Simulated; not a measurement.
# The cluster Te3Pd2: trial inputs and their diagnosis

Aim: try 2 inputs for the cluster Te3Pd2 as typed, read how each ends, and find what has to change.

Program: an electronic-structure code, Gaussian basis. Level of theory: the settings change from run to run. These are calculated values, not measurements.

6 further runs of the same task are left out: 6 set aside as unsound or not needed. Runs told in other sessions of the task aren't counted.

**1. The geometry**

The structure was relaxed beforehand with r2SCAN-D4/def2-SVP. Pd, Te take a core potential in def2 sets; no spin-orbit term is included.

5 atoms, charge 0, spin multiplicity 1.

Atoms are counted from 1 here; the program's logs count them from 0.

Bond lengths: Pd1–Te3 2.698 Å, Pd1–Te4 2.697 Å, Pd1–Te5 2.584 Å, Pd2–Te3 2.697 Å, Pd2–Te4 2.698 Å, Pd2–Te5 2.584 Å, Te3–Te5 2.898 Å, Te4–Te5 2.898 Å. Angles: Te3–Pd1–Te4 116.6°, Te3–Pd1–Te5 66.5°, Te4–Pd1–Te5 66.5°, Te3–Pd2–Te4 116.6°, Te3–Pd2–Te5 66.5°, Te4–Pd2–Te5 66.5°, Pd1–Te3–Pd2 60.1°, Pd1–Te3–Te5 54.9°, Pd2–Te3–Te5 54.9°, Pd1–Te4–Pd2 60.1°, Pd1–Te4–Te5 54.9°, Pd2–Te4–Te5 54.9°, Pd1–Te5–Pd2 63.1°, Pd1–Te5–Te3 58.6°, Pd1–Te5–Te4 58.6°, Pd2–Te5–Te3 58.6°, Pd2–Te5–Te4 58.6°, Te3–Te5–Te4 104.7°.

**2. Attempt 1**

The input, in.yaml:

```yaml
crystal:
  periodic: [false, false, false]
  atoms:
    - {symbol: Pd, position_ang: [-0.215105, 1.310910, 0.660836]}
    - {symbol: Pd, position_ang: [1.208581, -0.854225, -0.105383]}
    - {symbol: Te, position_ang: [-0.443069, -1.007278, 2.021648]}
    - {symbol: Te, position_ang: [0.736932, 1.142403, -1.857391]}
    - {symbol: Te, position_ang: [-1.287338, -0.591810, -0.719700]}
basis:
  gaussian: {orbitals: def2-TZVP, fitting: {mean_field: cc-pVTZ-jkfit}, point_charges: [{charge: 1.00, position_ang: [4.084, -0.963, -0.913]}]}
hamiltonian: {xc: {name: B97}}
```

Launch:

```console
dft run in.yaml --threads 4 --pin off --events-out ev --progress --plain --max-ram 4787MiB
```

What it wrote:

```text
Functional definition: B97
  name "B97"
  cite "Becke, J. Chem. Phys. 107, 8554 (1997) doi:10.1063/1.475007"
  parameter cx = 0.1943
  parameter cx0 = 0.8094
  parameter cx1 = 0.5073
  parameter cx2 = 0.7481
  parameter css0 = 0.1737
  parameter css1 = 2.3487
  parameter css2 = -2.4868
  parameter cos0 = 0.9454
  parameter cos1 = 0.7471
  parameter cos2 = -4.5961
  exchange = spin_sum(e_x_unif_s*poly(b97_u_x, cx0, cx1, cx2)) + cx*exact_x
  correlation = spin_sum(e_c_pw_same_spin*poly(b97_u_same, css0, css1, css2))
      + integral(e_c_pw_opposite_spin*poly(b97_u_opposite, cos0, cos1, cos2))
Error: <dir> the basis set cc-pVTZ-JKFIT has no functions for Pd
```

Run time: 0.1 s. Hardware: 4 threads of Arm Neoverse V2, shared host.

Diagnosis: Refused before any calculation. The fitting set named has no entry for an element of this molecule. Cure: leave the fitting key out, or name a set that covers all elements and suits the basis.

**3. Attempt 2**

The input, in.yaml:

```yaml
crystal:
  periodic: [false, false, false]
  atoms:
    - {symbol: Pd, position_ang: [-0.265182, 1.409948, 0.593821]}
    - {symbol: Pd, position_ang: [1.264111, -0.982169, -0.046245]}
    - {symbol: Te, position_ang: [-0.453922, -1.088205, 1.979338]}
    - {symbol: Te, position_ang: [0.741023, 1.203946, -1.731136]}
    - {symbol: Te, position_ang: [-1.054401, -0.573702, -0.784149]}
basis:
  gaussian: {orbitals: def2-TZVPP, final_grid: {core_spheres: 5, valence_spheres: 4, degree: 11}}
hamiltonian: {xc: {name: B2PLYP}, dispersion: rvv10}
scf: {lower_state_search: full}
```

Same command.

What it wrote:

```text
Error: invalid value for `hamiltonian.dispersion`: this functional's text states its nonlocal part
```

It took 0.05 s on 4 threads of Arm Neoverse V2, shared host.

**Diagnosis.** The program refused the input. The dispersion term doesn't go with the functional. Its coordinates are also moved off the relaxed structure (shortest distance 2.47 Å, against 2.58 Å), and have to be restored too. Cure: leave the dispersion key out, or pick one that has parameters for this functional.

**4. Summary**

| attempt | level | ended | cause | time |
| --- | --- | --- | --- | --- |
| 1 | B97/def2-TZVP | refused | the fitting set named has no entry for an element of this molecule | 0.1 s |
| 2 | B2PLYP/def2-TZVPP | refused | the dispersion term doesn't go with the functional | 0.05 s |

2 refused. A refusal costs next to no computing time.
